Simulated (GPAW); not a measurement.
# TePdSe (P3m1) in GPAW: notebook

Aim: see how the results for TePdSe move with the level of theory and the settings. Levels: LDA, PBEsol. Tasks: single point.

Everything below comes from runs of GPAW 26.7.0. Logs are shortened: lines on timing, memory, paths and dates and some standing lists are left out, and cuts for length are marked. The log counts tension as positive stress, the text compression.

## Step 1: Starting point

The structure is trigonal, space group P3m1 (No. 156). The conventional cell has a = 3.927 Å, b = 3.927 Å, c = 5.029 Å, α = 90.00°, β = 90.00°, γ = 120.00°. Te (site symmetry 3m) is surrounded by 3 Pd at 2.66 Å. Pd (site symmetry 3m) is surrounded by 3 Se at 2.60 Å and 3 Te at 2.66 Å. Around Se (site symmetry 3m) lie 3 Pd at 2.60 Å.

The cell comes from a database or a generator and needn't be the stable form of this composition.

## Step 2: Single point, LDA

run.py

```python
from ase import Atoms
from ase.dft.bandgap import bandgap
from ase.io import write
from ase.units import GPa
from gpaw import GPAW, PW

atoms = Atoms(['Te', 'Pd', 'Se'],
              cell=[[3.9274424298, 0.0, 0.0],
                    [-1.9637212149, 3.4012649161, 0.0],
                    [0.0, 0.0, 5.02889425]],
              scaled_positions=[[0.0, 0.0, 0.73054879],
                                [0.3333333333, 0.6666666667, 0.00891063],
                                [0.6666666667, 0.3333333333, 0.26054058]],
              pbc=True)

calc = GPAW(mode=PW(450),
            xc='LDA',
            kpts={'size': (6, 6, 4), 'gamma': True},
            occupations={'name': 'fermi-dirac', 'width': 0.05},
            nbands=26,
            maxiter=120,
            txt='gpaw.txt')
atoms.calc = calc
energy = atoms.get_potential_energy()
forces = atoms.get_forces()
stress = atoms.get_stress()
calc.write('gs.gpw')
write('result.traj', atoms)
print(f'Energy: {energy:.6f} eV')
print('Forces (eV/A):')
print(forces.round(4))
print('Stress (GPa):', (stress / GPa).round(3))
print('Fermi level:', round(calc.get_fermi_level(), 4), 'eV')
print(f'Gap: {bandgap(calc)[0]:.4f} eV, direct: {bandgap(calc, direct=True)[0]:.4f} eV')
```

Potentials or basis: the program's PAW data sets (release 1.2.1) made for this functional, pw.

The run is started by

```console
OMP_NUM_THREADS=1 python run.py
```

gpaw.txt:

```text
__  _  _
 | _ |_)|_||  |
 |__||  | ||/\| - 26.7.0

Input parameters:
  mode=PW(ecut=450.00000000000006),
  kpts=MonkhorstPack(size=(6, 6, 4), gamma=True),
  maxiter=120,
  nbands=26,
  occupations=Occupations(name='fermi-dirac', width=0.05),
  xc=XC(name='LDA')

Diagonalizing LCAO Hamiltonian
Converting LCAO to pw mode

       Te

             Se
         Pd

Atoms  # Å, Bohr magnetons
|   | symbol |         x |        y |        z |    initial magnetic moments |
|---|--------|-----------|----------|----------|-----------------------------|
| 0 |     Te |  0.000000 | 0.000000 | 3.673853 | ( 0.0000,  0.0000,  0.0000) |
| 1 |     Pd | -0.000000 | 2.267510 | 0.044811 | ( 0.0000,  0.0000,  0.0000) |
| 2 |     Se |  1.963721 | 1.133755 | 1.310231 | ( 0.0000,  0.0000,  0.0000) |

Unit cell  # Å
| periodic |         x |        y |        z |  lengths |     angles |
|----------|-----------|----------|----------|----------|------------|
|      yes |  3.927442 | 0.000000 | 0.000000 | 3.927442 |  90.000000 |
|      yes | -1.963721 | 3.401265 | 0.000000 | 3.927442 |  90.000000 |
|      yes |  0.000000 | 0.000000 | 5.028894 | 5.028894 | 120.000000 |

Number of symmetries: 6
Symmetry operations  # r_c * U_cc + t_c -> r_c
|   | kind |            matrix            |
|---|------|------------------------------|
| 0 |  σ   |  1, 1, 0,  0,-1, 0,  0, 0, 1 |
| 1 |  E   |  1, 0, 0,  0, 1, 0,  0, 0, 1 |
| 2 |  C3  |  0, 1, 0, -1,-1, 0,  0, 0, 1 |
| 3 |  σ   |  0,-1, 0, -1, 0, 0,  0, 0, 1 |
| 4 |  σ   | -1, 0, 0,  1, 1, 0,  0, 0, 1 |
| 5 |  C3  | -1,-1, 0,  1, 0, 0,  0, 0, 1 |

BZ-sampling:
  Number of BZ points: 144
  Number of IBZ points: 24

  Monkhorst-Pack size: [6, 6, 4]
  Monkhorst-Pack shift: [0.08333333333333333, 0.08333333333333333, 0.125]

K-points  # in reciprocal-cell coordinates
|     |                                coordinates |     weight |
|-----|--------------------------------------------|------------|
|   0 | (  0.00000000,   0.00000000,   0.00000000) | 0.00694444 |
|   1 | (  0.00000000,   0.00000000,   0.25000000) | 0.01388889 |
|   2 | (  0.00000000,   0.00000000,   0.50000000) | 0.00694444 |
|   3 | (  0.16666667,   0.00000000,  -0.25000000) | 0.04166667 |
|   4 | (  0.16666667,   0.00000000,   0.00000000) | 0.04166667 |
|   5 | (  0.16666667,   0.00000000,   0.25000000) | 0.04166667 |
|   6 | (  0.16666667,   0.00000000,   0.50000000) | 0.04166667 |
|   7 | (  0.33333333,  -0.16666667,   0.00000000) | 0.04166667 |
|   8 | (  0.33333333,  -0.16666667,   0.25000000) | 0.08333333 |
|   9 | (  0.33333333,  -0.16666667,   0.50000000) | 0.04166667 |
| ... |                                            |            |
|  23 | (  0.50000000,   0.50000000,   0.50000000) | 0.02083333 |

Plane wave coefficients: 1479
Cutoff: 450.00000000000006 eV

Spin-components: 1 (collinear spins)
Bands:           26
Projectors:      16
Spin-degeneracy: 2
Datatype:        complex128

Parallelization:
  kpt:    1
  domain: 1
  band:   1

Density:
  Valence electrons: 28.0
  Components: 1
  Grid points: [20 20 25]
  Charge: 0.0  # |e|

Potential:
  Grid points: [20 20 25]

species:
  Te:
    name:    Tellurium
    Z:       52.0
    valence: 6
    core:    46
    charge:  0.0  # [|e|]
    compensation charges:
      type: gauss
      rc: 0.36  # [Å]
      lmax: 2
    cutoffs:
      filter: 2.09  # [Å]
      core: 3.17  # [Å]
    projectors
    | kind |    occ | energy [eV] | rcut [Å] |
    |------|--------|-------------|----------|
    |   5s |  2.000 |     -15.337 |    1.180 |
    |   5p |  4.000 |      -6.113 |    1.196 |
    |    s |        |      11.875 |    1.180 |
    |    p |        |      21.098 |    1.196 |
    |    d |        |       0.000 |    1.238 |

    Using partial waves for Te as LCAO basis

  Pd:
    name:    Palladium
    Z:       46.0
    valence: 16
    core:    30
    charge:  0.0  # [|e|]
    compensation charges:
      type: gauss
      rc: 0.38  # [Å]
      lmax: 2
    cutoffs:
      filter: 2.38  # [Å]
      core: 2.28  # [Å]
    projectors
    | kind |    occ | energy [eV] | rcut [Å] |
    |------|--------|-------------|----------|
    |   5s |  0.000 |      -3.604 |    1.228 |
    |   4p |  6.000 |     -51.371 |    1.360 |
    |   5p |  0.000 |      -0.356 |    1.360 |
    |   4d | 10.000 |      -4.308 |    1.228 |
    |    s |        |      23.607 |    1.228 |
    |    d |        |      22.904 |    1.228 |

    Using partial waves for Pd as LCAO basis

  Se:
    name:    Selenium
    Z:       34.0
    valence: 6
    core:    28
    charge:  0.0  # [|e|]
    compensation charges:
      type: gauss
      rc: 0.27  # [Å]
      lmax: 2
    cutoffs:
      filter: 1.77  # [Å]
      core: 2.67  # [Å]
    projectors
    | kind |    occ | energy [eV] | rcut [Å] |
    |------|--------|-------------|----------|
    |   4s |  2.000 |     -17.472 |    0.847 |
    |   4p |  4.000 |      -6.656 |    1.005 |
    |    s |        |       9.739 |    0.847 |
    |    p |        |      20.555 |    1.005 |
    |    d |        |       0.000 |    0.847 |

    Using partial waves for Se as LCAO basis

Reference energy: -387752.747881  # eV

eigensolver:
  PPCG
  Converge bands: occupied
  niter=2

density mixing:
  MSR1-Mixer
  Pratt-step length: 0.05
  Maximum mixing coefficient: 0.75
  Old densities: 10
  SVD Regularization: 0.005
  Good broyden scale: 1.0
  Trust region scale: 1.0
  Backstep threshold: 4.0
  History deletion threshold: 6.0
  Fourier metric: weight=20.0, sigma=0.015

occupation numbers:
  Fermi-Dirac:
    width: 0.0500  # eV

poisson solver:
  ecut: 3600.0000000000005  # eV

xc functional:
  name: None

convergence criteria:
- Maximum [total energy] change in last 3 cyles: 0.0005 eV / valence electron
- Maximum integral of absolute [dens]ity change: 0.0001 electrons / valence electron
- Maximum integral of absolute [eigenst]ate change: 4e-08 eV^2 / valence electron
maximum number of iterations: 120

SCF iterations
|iter     | |      energy | eigst |  dens |
|---------|-|-------------|-------|-------|
|iter:   1| |  -17.929745 | +0.32 |       |
|iter:   2| |  -15.986464 | -1.44 | -0.84 |
|iter:   3| |  -14.393477 | -0.98 | -0.99 |
|iter:   4| |  -14.330020 | -2.59 | -1.48 |
|iter:   5| |  -14.283031 | -2.77 | -1.65 |
|iter:   6| |  -14.278450 | -4.04 | -2.20 |
|iter:   7| |  -14.277540c| -4.85 | -2.57 |
|iter:   8| |  -14.277440c| -5.70 | -3.11 |
|iter:   9| |  -14.277439c| -6.73 | -3.73 |
|iter:  10| |  -14.277440c| -7.68c| -4.27c|

Converged in 10 steps
Energy contributions relative to reference atoms: (reference = -387752.747881)

Energy contributions:
  Kinetic:           0.383448
  Coulomb:          -5.401027
  Zero:             -0.149038
  External:          0.000000
  Xc:               -9.102355
  Entropy:          -0.016938
  Spinorbit:         0.000000
  ----------------------------
  Free energy:     -14.285908
  Extrapolated:    -14.277440

dipole moment: (-8.267917, -14.694193, -13.970662)  # |e|*Ang

Fermi level: 7.359
Eigenvalues  # (at kpt = [0.000, 0.000, 0.000])
| band index |      eig [eV] | occ [0-2] |
|------------|---------------|-----------|
|          0 |       -43.501 |     2.000 |
|        ... |               |           |
|          5 |         1.225 |     2.000 |
|          6 |         2.205 |     2.000 |
|          7 |         2.205 |     2.000 |
|          8 |         4.006 |     2.000 |
|          9 |         4.006 |     2.000 |
|         10 |         5.111 |     2.000 |
[... 8 lines left out ...]
|         19 |        14.411 |     0.000 |
|         20 |        17.417 |     0.000 |
|        ... |               |           |
|         25 |        18.958 |     0.000 |

No gap
No difference between direct/indirect transitions

Forces  # eV/Ang
|        x |       y |        z |
|----------|---------|----------|
|  0.00000 | 0.00000 |  0.28464 |  # Te   0
|  0.00000 | 0.00000 | -0.05736 |  # Pd   1
| -0.00000 | 0.00000 | -0.22688 |  # Se   2

Stress tensor  # eV/Ang^3
|         x |         y |        z |
|-----------|-----------|----------|
|  0.036677 | -0.000000 | 0.000000 |
| -0.000000 |  0.036677 | 0.000000 |
|  0.000000 |  0.000000 | 0.036285 |

# Writing to gs.gpw (mode='')
```

Wall time 14 s (1 thread of Arm Neoverse V2, shared host); peak memory 0.16 GiB.

Results:

| Property | Result |
| --- | --- |
| Free energy | -14.2859 eV |
| Pressure | -5.9 GPa |
| Largest force | 0.285 eV/Å |
| Band gap on the k mesh | none (metal or under the smearing width) |

Forces in eV/Å, atoms in the order of the input:
```
Te   0.000  0.000  0.285
Pd   0.000  0.000 -0.057
Se   0.000  0.000 -0.227
```

Caveat: the cutoff is short for stress and forces, so pressures can be off by a GPa or more. Spin-orbit coupling is left out, which matters for the levels of Te.

## Step 3: Single point, PBEsol

run.py: that of step 2 with these lines changed.

```diff
@@ -4,3 +4,5 @@
 from ase.units import GPa
-from gpaw import GPAW, PW
+from gpaw import GPAW, PW, setup_paths
+
+setup_paths.insert(0, '.')
 
@@ -16,3 +18,3 @@
 calc = GPAW(mode=PW(450),
-            xc='LDA',
+            xc='PBEsol',
             kpts={'size': (6, 6, 4), 'gamma': True},
```

Potentials or basis: PAW data sets generated in the run's folder for this functional, pw.

The run is started by

```console
gpaw-setup -f PBEsol Pd Se Te
OMP_NUM_THREADS=1 python run.py
```

gpaw.txt:

```text
__  _  _
 | _ |_)|_||  |
 |__||  | ||/\| - 26.7.0

Input parameters:
  mode=PW(ecut=450.00000000000006),
  kpts=MonkhorstPack(size=(6, 6, 4), gamma=True),
  maxiter=120,
  nbands=26,
  occupations=Occupations(name='fermi-dirac', width=0.05),
  xc=XC(name='PBEsol')

Diagonalizing LCAO Hamiltonian
Converting LCAO to pw mode

       Te

             Se
         Pd

Atoms  # Å, Bohr magnetons
|   | symbol |         x |        y |        z |    initial magnetic moments |
|---|--------|-----------|----------|----------|-----------------------------|
| 0 |     Te |  0.000000 | 0.000000 | 3.673853 | ( 0.0000,  0.0000,  0.0000) |
| 1 |     Pd | -0.000000 | 2.267510 | 0.044811 | ( 0.0000,  0.0000,  0.0000) |
| 2 |     Se |  1.963721 | 1.133755 | 1.310231 | ( 0.0000,  0.0000,  0.0000) |

Unit cell  # Å
| periodic |         x |        y |        z |  lengths |     angles |
|----------|-----------|----------|----------|----------|------------|
|      yes |  3.927442 | 0.000000 | 0.000000 | 3.927442 |  90.000000 |
|      yes | -1.963721 | 3.401265 | 0.000000 | 3.927442 |  90.000000 |
|      yes |  0.000000 | 0.000000 | 5.028894 | 5.028894 | 120.000000 |

Number of symmetries: 6
Symmetry operations  # r_c * U_cc + t_c -> r_c
|   | kind |            matrix            |
|---|------|------------------------------|
| 0 |  σ   |  1, 1, 0,  0,-1, 0,  0, 0, 1 |
| 1 |  E   |  1, 0, 0,  0, 1, 0,  0, 0, 1 |
| 2 |  C3  |  0, 1, 0, -1,-1, 0,  0, 0, 1 |
| 3 |  σ   |  0,-1, 0, -1, 0, 0,  0, 0, 1 |
| 4 |  σ   | -1, 0, 0,  1, 1, 0,  0, 0, 1 |
| 5 |  C3  | -1,-1, 0,  1, 0, 0,  0, 0, 1 |
[... 153 lines left out ...]
- Maximum integral of absolute [eigenst]ate change: 4e-08 eV^2 / valence electron
maximum number of iterations: 120

SCF iterations
|iter     | |      energy | eigst |  dens |
|---------|-|-------------|-------|-------|
|iter:   1| |  -16.808546 | +0.31 |       |
|iter:   2| |  -14.768829 | -1.45 | -0.83 |
|iter:   3| |  -13.130848 | -0.97 | -0.98 |
|iter:   4| |  -13.079348 | -2.58 | -1.47 |
|iter:   5| |  -13.040562 | -2.71 | -1.64 |
|iter:   6| |  -13.036986 | -4.00 | -2.18 |
|iter:   7| |  -13.036409c| -4.75 | -2.58 |
|iter:   8| |  -13.036369c| -5.53 | -3.11 |
|iter:   9| |  -13.036372c| -6.50 | -3.71 |
|iter:  10| |  -13.036373c| -7.25 | -4.24c|
|iter:  11| |  -13.036373c| -7.53c| -5.02c|

Converged in 11 steps
Energy contributions relative to reference atoms: (reference = -387930.840369)

Energy contributions:
  Kinetic:          -0.757993
  Coulomb:          -4.599181
  Zero:             -0.078007
  External:          0.000000
  Xc:               -7.592790
  Entropy:          -0.016802
  Spinorbit:         0.000000
  ----------------------------
  Free energy:     -13.044773
  Extrapolated:    -13.036373

dipole moment: (-8.243070, -14.639236, -13.921670)  # |e|*Ang

Fermi level: 7.540
Eigenvalues  # (at kpt = [0.000, 0.000, 0.000])
| band index |      eig [eV] | occ [0-2] |
|------------|---------------|-----------|
|          0 |       -43.393 |     2.000 |
|        ... |               |           |
|          5 |         1.379 |     2.000 |
|          6 |         2.380 |     2.000 |
|          7 |         2.380 |     2.000 |
|          8 |         4.172 |     2.000 |
|          9 |         4.172 |     2.000 |
|         10 |         5.280 |     2.000 |
[... 8 lines left out ...]
|         19 |        14.556 |     0.000 |
|         20 |        17.534 |     0.000 |
|        ... |               |           |
|         25 |        19.076 |     0.000 |

No gap
No difference between direct/indirect transitions

Forces  # eV/Ang
|        x |       y |        z |
|----------|---------|----------|
|  0.00000 | 0.00000 |  0.10399 |  # Te   0
| -0.00000 | 0.00000 | -0.01264 |  # Pd   1
| -0.00000 | 0.00000 | -0.09137 |  # Se   2

Stress tensor  # eV/Ang^3
|         x |         y |        z |
|-----------|-----------|----------|
|  0.020844 | -0.000000 | 0.000000 |
| -0.000000 |  0.020844 | 0.000000 |
|  0.000000 |  0.000000 | 0.023270 |

# Writing to gs.gpw (mode='')
```

Wall time 19 s (1 thread of Arm Neoverse V2, shared host); peak memory 0.16 GiB.

What came out:

| Quantity | Value |
| --- | --- |
| Free energy | -13.0448 eV |
| Pressure | -3.5 GPa |
| Largest force | 0.104 eV/Å |
| Band gap on the k mesh | none (metal or under the smearing width) |

Forces in eV/Å, atoms in the order of the input:
```
Te   0.000  0.000  0.104
Pd   0.000  0.000 -0.013
Se   0.000  0.000 -0.091
```

Stress tensor (GPa, compression positive):
```
-3.34  0.00  0.00
 0.00 -3.34  0.00
 0.00  0.00 -3.73
```

Caveat: the cutoff is short for stress and forces, so pressures can be off by a GPa or more.

## Step 4: For comparison

An earlier run on the cell as given: functional PBEsol; potentials or basis PAW data sets generated in the run's folder for this functional; cutoff 600 eV; basis pw; k mesh 8 × 8 × 5; occupations fermi-dirac, width 0.05 eV; no spin polarisation.

- Pressure: -3.2 GPa
- Largest force: 0.086 eV/Å
- Band gap on the k mesh: none (metal or under the smearing width)

## Step 5: Overview

| level | potentials or basis | k mesh | cutoff (eV) | maxiter | convergence | gap on the mesh (eV) | pressure (GPa) | largest force (eV/Å) |
| --- | --- | --- | --- | --- | --- | --- | --- | --- |
| LDA | the program's PAW data sets (release 1.2.1) made for this functional, pw | 6 × 6 × 4 | 450 | 120 | default | none | -5.9 | 0.28 |
| PBEsol | PAW data sets generated in the run's folder for this functional, pw | 6 × 6 × 4 | 450 | 120 | default | none | -3.5 | 0.10 |
| PBEsol | PAW data sets generated in the run's folder for this functional, pw | 8 × 8 × 5 | 600 | 150 | - | none | -3.2 | 0.09 |

Alike in all rows: task single point; no spin polarisation; cell as given; smearing fermi-dirac 0.05 eV.

Caveats: the cutoff is short for stress and forces, so pressures can be off by a GPa or more (some runs).

Absolute energies hang on the potentials; compare differences alone.
